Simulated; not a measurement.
# MnPt3: tests of the settings, part 3 of 4

The task, for MnPt3: sweep the smearing width on a coarse mesh.

DFT r2SCAN, scalar-relativistic, plane waves, PAW.

### Step 5. Smearing width on a coarse mesh set to Gaussian 0.2 eV

input.yaml

```yaml
crystal:
  lattice:
    - [3.897, 0.0, 0.0]
    - [0.0, 3.897, 0.0]
    - [0.0, 0.0, 3.897]
  atoms:
    - { symbol: Mn, position: [0.0, 0.0, 0.0], spin: 4.44 }
    - { symbol: Pt, position: [0.0, 0.5, 0.5], spin: 0.21 }
    - { symbol: Pt, position: [0.5, 0.0, 0.5], spin: 0.21 }
    - { symbol: Pt, position: [0.5, 0.5, 0.0], spin: 0.21 }
basis:
  ecutwfc: 500
kpoints:
  mp_grid: { grid: [6, 6, 6] }
hamiltonian:
  xc: r2scan
scf:
  occupations: { method: gaussian, width: 0.2 }
output:
  forces: true
  stress: true
  eigenvalues: true
  populations: true
magnetization:
  spin_polarized: true
```

Command:

```console
> dft run input.yaml --threads 1 --pin off --max-ram 2560MiB --backend cpu --events-out ev --progress --plain --runs-dir out
```

The program printed:

```text
Warning: RAYON_NUM_THREADS=1 ignored (pool sized by the plan → 1); use --threads N
Engine: dft, aarch64-unknown-linux-gnu
Pseudopotentials: kind: paw
Pseudopotential: Mn, paw, valence charge 15, recommended cutoff 500 eV (meta_gga), Mn.paw
Pseudopotential: Pt, paw, valence charge 18, recommended cutoff 500 eV (meta_gga), Pt.paw
Functional definition: r2SCAN
  parameter k0 = 0.174
  parameter k1 = 0.065
  parameter a1 = 4.9479
  exchange = r2scan_x(k0 = k0, k1 = k1, a1 = a1)
  correlation = r2scan_c
Crystal: 4 atoms, lattice volume = 59.182 Å³
Basis set: ecut = 500 eV, 1503 PW (Γ), exchange–correlation on 120×120×120 points (64 copies of the dense FFT grid, shifted against one another)
Bands: 45, of which v1, the nominal top of the filled ones, is band 35 counted from 1 (34 counted from 0)
Symmetry: 48 space group operations
Space group: Pm-3m (ITA 221), of the structure as read, at distance tolerance 3.9e-5 Å
Magnetic group: BNS 221.92 (UNI 1594), of the structure as read, at distance tolerance 3.9e-5 Å
k-points: 20 of 216
Non-local potential: Mn, projectors of the file, l = 0: 3, l = 1: 2, l = 2: 3, l = 3: 1
Non-local potential: Pt, projectors of the file, l = 0: 3, l = 1: 2, l = 2: 2, l = 3: 1
PAW form: soft (Blöchl's): semilocal exchange-correlation on the pseudo side does not see the compensation charge
PAW frozen core: Mn, regenerated for the run's functional (the file was generated under x = pbe(κ = 0.804, μ = 0.2195149727645171), c = pbe(β = 0.06672455060314922))
PAW frozen core: Pt, regenerated for the run's functional (the file was generated under x = pbe(κ = 0.804, μ = 0.2195149727645171), c = pbe(β = 0.06672455060314922))
PAW one-centre angular grid: Mn, 590 points (default); XC on 160 Gauss nodes
PAW one-centre angular grid: Pt, 590 points (default); XC on 160 Gauss nodes
Initial density: superposition of atomic densities (chi_scale 0.1, normalization cell, long waves kept (reshape's long-wave potential 0.00 eV rms))
Starting moments: Σ|m| = 5.07 μB on 4 of 4 sites
Initial wavefunctions: pseudopotential atomic-orbital guess
Functional: x = r2scan, c = r2scan; τ floored in thin density (d = 2e-4 eV/Å³)
SCF iter   1: F=—  HF=-41517.127586 eV  |F-HF|=—  |Δ(HF+E_count)|=         —  Δρ=6.96e-2 (↑6.96e-2 ↓6.20e-2)  dr2=1.33e1  dr2_τ=9.50e-2  dr2_m=8.03e-2  M=4.599 μB ∫|m|=4.710 μB  β_m=1.00  ethr=3.10e-3  ⟨swp⟩=5.7  Hψ=5900  notcnv=0  defer=5
Mixer restart at iter 1: flushing history
preconditioner: auto → Kerker (q_TF=auto, 2.799 Å⁻¹)  [metal: Δε(μ)=0.006 eV  Ē_g=9.880 eV  σ=0.200 eV  W_gap=0.02  n_scr=26 (ndim 8)  ℏωp=29.4 eV  f_vac=0.000  D(μ)=2.93/eV (n_scr^D=26)]
spin=Collinear: Kerker preconditioning applied to the charge; magnetization (m = ρ↑ − ρ↓) channel mixes plain (no charge-response kernel on spin).
SCF iter   2: F=—  HF=-41516.838840 eV  |F-HF|=—  |Δ(HF+E_count)|=   2.89e-1  Δρ=4.33e-2 (↑3.76e-2 ↓4.33e-2)  dr2=5.83e0  dr2_τ=3.11e-2  dr2_m=7.41e-3  M=4.503 μB ∫|m|=4.760 μB  β_m=1.00  ethr=3.10e-3  ⟨swp⟩=2.7  Hψ=3353  notcnv=0  defer=134  κ⁻¹=1.0e0(r=1)
SCF iter   3: F=—  HF=-41516.437329 eV  |F-HF|=—  |Δ(HF+E_count)|=   4.02e-1  Δρ=1.56e-2 (↑1.56e-2 ↓1.30e-2)  dr2=5.31e-1  dr2_τ=4.77e-3  dr2_m=4.51e-3  M=4.490 μB ∫|m|=4.862 μB  β_m=1.00  ethr=3.10e-3  ⟨swp⟩=2.8  Hψ=3120  notcnv=0  defer=134  κ⁻¹=4.1e-2(r=2)
SCF iter   4: F=—  HF=-41516.300308 eV  |F-HF|=—  |Δ(HF+E_count)|=   1.37e-1  Δρ=1.16e-2 (↑9.48e-3 ↓1.16e-2)  dr2=1.79e-1  dr2_τ=4.91e-3  dr2_m=1.96e-3  M=4.543 μB ∫|m|=4.900 μB  β_m=1.00  ethr=7.69e-4  ⟨swp⟩=2.6  Hψ=2837  notcnv=0  defer=127  κ⁻¹=7.5e-3(r=3)
SCF iter   5: F=—  HF=-41516.376202 eV  |F-HF|=—  |Δ(HF+E_count)|=         —  Δρ=4.24e-3 (↑4.24e-3 ↓4.23e-3)  dr2=3.45e-2  dr2_τ=5.43e-4  dr2_m=4.50e-4  M=4.616 μB ∫|m|=4.970 μB  β_m=1.00  ethr=2.59e-4  ⟨swp⟩=2.0  Hψ=3154  notcnv=0  defer=132
Mixer restart at iter 5: flushing history
SCF iter   6: F=—  HF=-41516.390233 eV  |F-HF|=—  |Δ(HF+E_count)|=   1.40e-2  Δρ=3.70e-3 (↑3.70e-3 ↓3.47e-3)  dr2=2.31e-2  dr2_τ=3.73e-4  dr2_m=7.33e-5  M=4.624 μB ∫|m|=4.988 μB  β_m=1.00  ethr=5.00e-5  ⟨swp⟩=1.0  Hψ=1800  notcnv=0  defer=132  κ⁻¹=1.0e0(r=1)
SCF iter   7: F=—  HF=-41516.410876 eV  |F-HF|=—  |Δ(HF+E_count)|=   2.06e-2  Δρ=2.65e-3 (↑2.13e-3 ↓2.65e-3)  dr2=1.06e-2  dr2_τ=1.70e-4  dr2_m=7.76e-5  M=4.628 μB ∫|m|=5.001 μB  β_m=1.00  ethr=3.34e-5  ⟨swp⟩=2.2  Hψ=2873  notcnv=0  defer=132  κ⁻¹=6.2e-2(r=2)
SCF iter   8: F=—  HF=-41516.418869 eV  |F-HF|=—  |Δ(HF+E_count)|=   7.99e-3  Δρ=1.06e-3 (↑6.37e-4 ↓1.06e-3)  dr2=1.45e-3  dr2_τ=1.86e-5  dr2_m=1.04e-4  M=4.603 μB ∫|m|=4.974 μB  β_m=1.00  ethr=1.53e-5  ⟨swp⟩=2.3  Hψ=2910  notcnv=0  defer=132  κ⁻¹=1.9e-2(r=3)
SCF iter   9: F=—  HF=-41516.419415 eV  |F-HF|=—  |Δ(HF+E_count)|=   5.46e-4  Δρ=5.61e-4 (↑4.72e-4 ↓5.61e-4)  dr2=3.79e-4  dr2_τ=9.66e-6  dr2_m=2.27e-5  M=4.580 μB ∫|m|=4.949 μB  β_m=1.00  ethr=2.10e-6  ⟨swp⟩=2.2  Hψ=2966  notcnv=0  defer=132  κ⁻¹=2.4e-3(r=4)
SCF iter  10: F=—  HF=-41516.419366 eV  |F-HF|=—  |Δ(HF+E_count)|=   4.88e-5  Δρ=3.43e-4 (↑3.23e-4 ↓3.43e-4)  dr2=9.12e-5  dr2_τ=5.16e-6  dr2_m=3.62e-5  M=4.566 μB ∫|m|=4.931 μB  β_m=1.00  ethr=5.50e-7  ⟨swp⟩=2.0  Hψ=3130  notcnv=0  defer=132  κ⁻¹=6.9e-4(r=5)
SCF iter  11: F=—  HF=-41516.419475 eV  |F-HF|=—  |Δ(HF+E_count)|=   1.10e-4  Δρ=3.27e-4 (↑2.79e-4 ↓3.27e-4)  dr2=6.04e-5  dr2_τ=4.50e-6  dr2_m=3.41e-5  M=4.578 μB ∫|m|=4.943 μB  β_m=1.00  ethr=1.32e-7  ⟨swp⟩=2.4  Hψ=3100  notcnv=0  defer=132  κ⁻¹=2.5e-4(r=6)
SCF iter  12: F=—  HF=-41516.419657 eV  |F-HF|=—  |Δ(HF+E_count)|=   1.81e-4  Δρ=1.56e-4 (↑1.29e-4 ↓1.56e-4)  dr2=2.28e-5  dr2_τ=7.26e-7  dr2_m=4.02e-6  M=4.612 μB ∫|m|=4.980 μB  β_m=1.00  ethr=8.75e-8  ⟨swp⟩=2.0  Hψ=3184  notcnv=0  defer=132  κ⁻¹=1.6e-4(r=7)
SCF iter  13: F=—  HF=-41516.419524 eV  |F-HF|=—  |Δ(HF+E_count)|=   1.33e-4  Δρ=1.68e-4 (↑1.68e-4 ↓1.55e-4)  dr2=4.97e-6  dr2_τ=1.53e-6  dr2_m=1.17e-5  M=4.629 μB ∫|m|=4.999 μB  β_m=1.00  ethr=3.30e-8  ⟨swp⟩=2.0  Hψ=3209  notcnv=0  defer=132  κ⁻¹=2.9e-5(r=8)
SCF iter  14: F=—  HF=-41516.419610 eV  |F-HF|=—  |Δ(HF+E_count)|=   8.57e-5  Δρ=8.18e-5 (↑8.18e-5 ↓5.28e-5)  dr2=5.18e-6  dr2_τ=2.39e-7  dr2_m=1.45e-6  M=4.607 μB ∫|m|=4.977 μB  β_m=1.00  ethr=7.20e-9  ⟨swp⟩=3.4  Hψ=3805  notcnv=0  defer=132  κ⁻¹=1.3e-5(r=8)
SCF iter  15: F=—  HF=-41516.419630 eV  |F-HF|=—  |Δ(HF+E_count)|=   2.00e-5  Δρ=4.01e-5 (↑4.01e-5 ↓3.71e-5)  dr2=6.05e-7  dr2_τ=7.12e-8  dr2_m=5.16e-7  M=4.594 μB ∫|m|=4.962 μB  β_m=1.00  ethr=7.20e-9  ⟨swp⟩=2.0  Hψ=3206  notcnv=0  defer=132  κ⁻¹=8.1e-5(r=8)
SCF iter  16: F=—  HF=-41516.419624 eV  |F-HF|=—  |Δ(HF+E_count)|=   6.06e-6  Δρ=2.04e-5 (↑2.04e-5 ↓1.88e-5)  dr2=2.09e-7  dr2_τ=1.89e-8  dr2_m=1.07e-7  M=4.594 μB ∫|m|=4.962 μB  β_m=1.00  ethr=8.77e-10  ⟨swp⟩=2.0  Hψ=2621  notcnv=0  defer=132  κ⁻¹=1.0e-4(r=8)
SCF iter  17: F=—  HF=-41516.419625 eV  |F-HF|=—  |Δ(HF+E_count)|=   1.20e-6  Δρ=1.31e-5 (↑1.31e-5 ↓9.30e-6)  dr2=1.81e-7  dr2_τ=1.91e-9  dr2_m=6.82e-9  M=4.598 μB ∫|m|=4.967 μB  β_m=1.00  ethr=3.03e-10  ⟨swp⟩=3.0  Hψ=3723  notcnv=0  defer=132  κ⁻¹=2.4e-5(r=8)
SCF iter  18: F=—  HF=-41516.419625 eV  |F-HF|=—  |Δ(HF+E_count)|=   1.82e-7  Δρ=1.51e-5 (↑1.29e-5 ↓1.51e-5)  dr2=7.09e-8  dr2_τ=1.23e-8  dr2_m=9.04e-8  M=4.599 μB ∫|m|=4.967 μB  β_m=1.00  ethr=2.62e-10  ⟨swp⟩=2.0  Hψ=3095  notcnv=0  defer=132  κ⁻¹=7.5e-5(r=8)
SCF iter  19: F=—  HF=-41516.419625 eV  |F-HF|=—  |Δ(HF+E_count)|=   3.19e-7  Δρ=3.32e-6 (↑2.62e-6 ↓3.32e-6)  dr2=6.35e-9  dr2_τ=4.92e-10  dr2_m=2.81e-9  M=4.598 μB ∫|m|=4.967 μB  β_m=1.00  ethr=1.03e-10  ⟨swp⟩=2.0  Hψ=3183  notcnv=0  defer=132  κ⁻¹=1.4e-5(r=8)
SCF iter  20: F=-41516.419625 eV  HF=-41516.419625 eV  |F-HF|=4.59e-8  |Δ(HF+E_count)|=   3.15e-8  Δρ=6.42e-6 (↑6.42e-6 ↓5.44e-6)  dr2=5.69e-9  dr2_τ=2.12e-9  dr2_m=1.72e-8  M=4.598 μB ∫|m|=4.966 μB  ethr=9.20e-12  ⟨swp⟩=8.3  Hψ=7436  notcnv=0
SCF 1 converged in 20 iterations: F = -41516.419625 eV  dr2 = 5.69e-9
this state was not tested for a lower state beside it, because the mixer in use, unlike msr1, does not test its closes by its own steps (another_mixer; see scf.mixing.algorithm and scf.lower_state_search)
SCF converged after 20 iterations
Magnetization: 4.5982 μB (36.7991 up, 32.2009 down)
Absolute magnetization: 4.9695 μB (∫|ρ↑−ρ↓|, with the PAW one-centre terms)
Spin contamination: 0.2830 ħ² per cell (⟨S²⟩ above its minimum at these occupations)
Per-site moments (μB) at R_I (Å): [(4.046544629645386, 1.1366829895921402), (0.203284414854588, 1.1366829895921402), (0.20328441485458823, 1.1366829895921402), (0.20328441485458768, 1.1366829895921402)]
Free energy (F): -41516.419625 eV
Harris-Foulkes:  -41516.419625 eV  (|F-HF|=4.59e-8)
Internal energy: -41516.356100 eV  (E = F + TS)
E sigma→0 (E₀):  -41516.387863 eV
Entropy (-TS):   -0.063525 eV (-15.881 meV/atom)
Fermi energy:    21.332208 eV
--- Per-component energies (eV) ---
  E_band       = -699.408534
  E_kinetic    = 2216.789566
  E_local      = -6266.126027  (includes V_loc(G=0)·N_el)
  E_nonlocal   = 855.101382
  E_hartree    = 2405.002583
  E_xc         = -860.858513
  E_vxc        = -1175.736976  (∫ρ·V_xc dr)
  E_paw        = -29754.956231  (= ΣΔE_a)
  E_vpaw       = -1215.649977  (= ΣTr[D̂ρ^β])
  E_aug_tail   = 0.000481  (compensation charges beyond the density's cutoff)
  E_vtau       = 76.210404  (kinetic-family band-sum trace: ∫τ·v_τ [+ j·A + Jᵃ·Aᵃ] dr)
  E_ewald      = -10110.331814
  E_core_change = -0.977526  (= ΣΔE_core)
  E_smearing   = -0.063525  (= −TS)
  E_closure    = -0.000000  (closes the sum)
  Σ components = -41516.419625   (vs F -41516.419625, Δ=0.00e0)
--- Forces (eV/Å), atoms counted from 1 ---
  atom   1  Mn    -0.00000000     0.00000000     0.00000000
  atom   2  Pt     0.00000000    -0.00000000     0.00000000
  atom   3  Pt     0.00000000    -0.00000000    -0.00000000
  atom   4  Pt    -0.00000000     0.00000000     0.00000000
  max |Σ_I F_I| component: 7.49e-29 eV/Å
--- Stress (GPa, compression-positive) ---
        2.460590       0.000000       0.000000
        0.000000       2.460590       0.000000
        0.000000       0.000000       2.460590
  P = ⅓ Tr σ = 2.4606 GPa (24.606 kbar)
--- Band table (eV; the first three rows and the last of 40) ---
  k-point 0 ↑: bands = ["-79.2505", "-79.2090", "-79.2090", "-63.4379", "-33.0816", "-33.0816", "-33.0816", "-32.8160", "-32.8160", "-32.8160", "-32.7129", "-32.7129", "-32.7129", "-30.9079", "-30.9079", "-30.9079", "11.2784", "14.1014", "14.6253", "14.6253", "14.8400", "14.8400", "14.8400", "17.6450", "17.6450", "17.6450", "19.3051", "19.3051", "20.6729", "20.6729", "20.7356", "20.7356", "20.7356", "21.3438", "21.8597", "21.8597", "21.8597", "23.2550", "23.2550", "23.2550", "30.1135", "30.1135", "31.9336", "32.9393", "32.9393"]
  k-point 1 ↑: bands = ["-79.2480", "-79.2114", "-79.2090", "-63.4379", "-33.0679", "-33.0679", "-33.0579", "-32.8201", "-32.8201", "-32.8169", "-32.7376", "-32.7220", "-32.7220", "-30.9106", "-30.9090", "-30.9090", "11.6519", "14.3367", "14.7424", "14.9106", "14.9781", "15.0621", "15.0621", "17.4404", "17.8043", "17.8043", "19.1147", "19.3680", "19.8611", "19.8611", "20.3126", "20.5491", "20.7263", "20.9753", "20.9753", "21.0355", "21.7108", "21.8606", "24.8473", "24.8473", "29.9237", "30.2346", "32.8835", "32.8835", "33.0820"]
  k-point 2 ↑: bands = ["-79.2417", "-79.2177", "-79.2089", "-63.4379", "-33.0355", "-33.0355", "-32.9933", "-32.8349", "-32.8349", "-32.8189", "-32.8042", "-32.7388", "-32.7388", "-30.9158", "-30.9111", "-30.9111", "12.6763", "14.7640", "15.0468", "15.3485", "15.6318", "15.7136", "15.7136", "16.9388", "18.1880", "18.1880", "18.3537", "18.3537", "18.6405", "19.2822", "19.5001", "19.5781", "19.9536", "20.0023", "20.0023", "20.5826", "20.7104", "21.8624", "27.1600", "27.1600", "29.5356", "29.5536", "31.5928", "31.5928", "32.4264"]
  k-point 19 ↓: bands = ["-79.0452", "-79.0452", "-79.0452", "-57.7463", "-32.9990", "-32.7904", "-32.7904", "-32.7904", "-32.5265", "-32.5265", "-32.4668", "-32.4668", "-32.4668", "-25.2508", "-25.2508", "-25.2508", "14.4443", "14.4443", "14.4443", "14.5285", "17.4674", "17.4674", "17.4674", "18.4378", "18.4378", "18.4378", "19.2755", "19.2755", "20.9777", "20.9777", "20.9777", "21.0497", "21.7210", "21.7210", "21.7210", "23.9477", "23.9477", "23.9477", "24.5455", "24.5455", "27.8727", "27.8727", "27.8727", "30.5802", "36.8825"]
--- Löwdin populations: 4 sites ---
  site symbol       q [e]    m [muB]
     0     Mn     14.3405     4.1292
     1     Pt     18.0024     0.1911
     2     Pt     18.0024     0.1911
     3     Pt     18.0024     0.1911
  spilling = 0.009454 (of n_electrons = 69.000000)
```

Run time: 32 s. Hardware: 1 thread of Arm Neoverse V2, shared host; peak memory 0.52 GiB.

Result: -10379.0970 eV/atom at zero smearing, pressure 2.46 GPa and no gap on the mesh. Site moments in spheres: Mn +4.05, Pt +0.20 (×3) μB; cell moment 4.60 μB. The log warns that the state wasn't tested for a lower one.

[end of part 3 of 4]
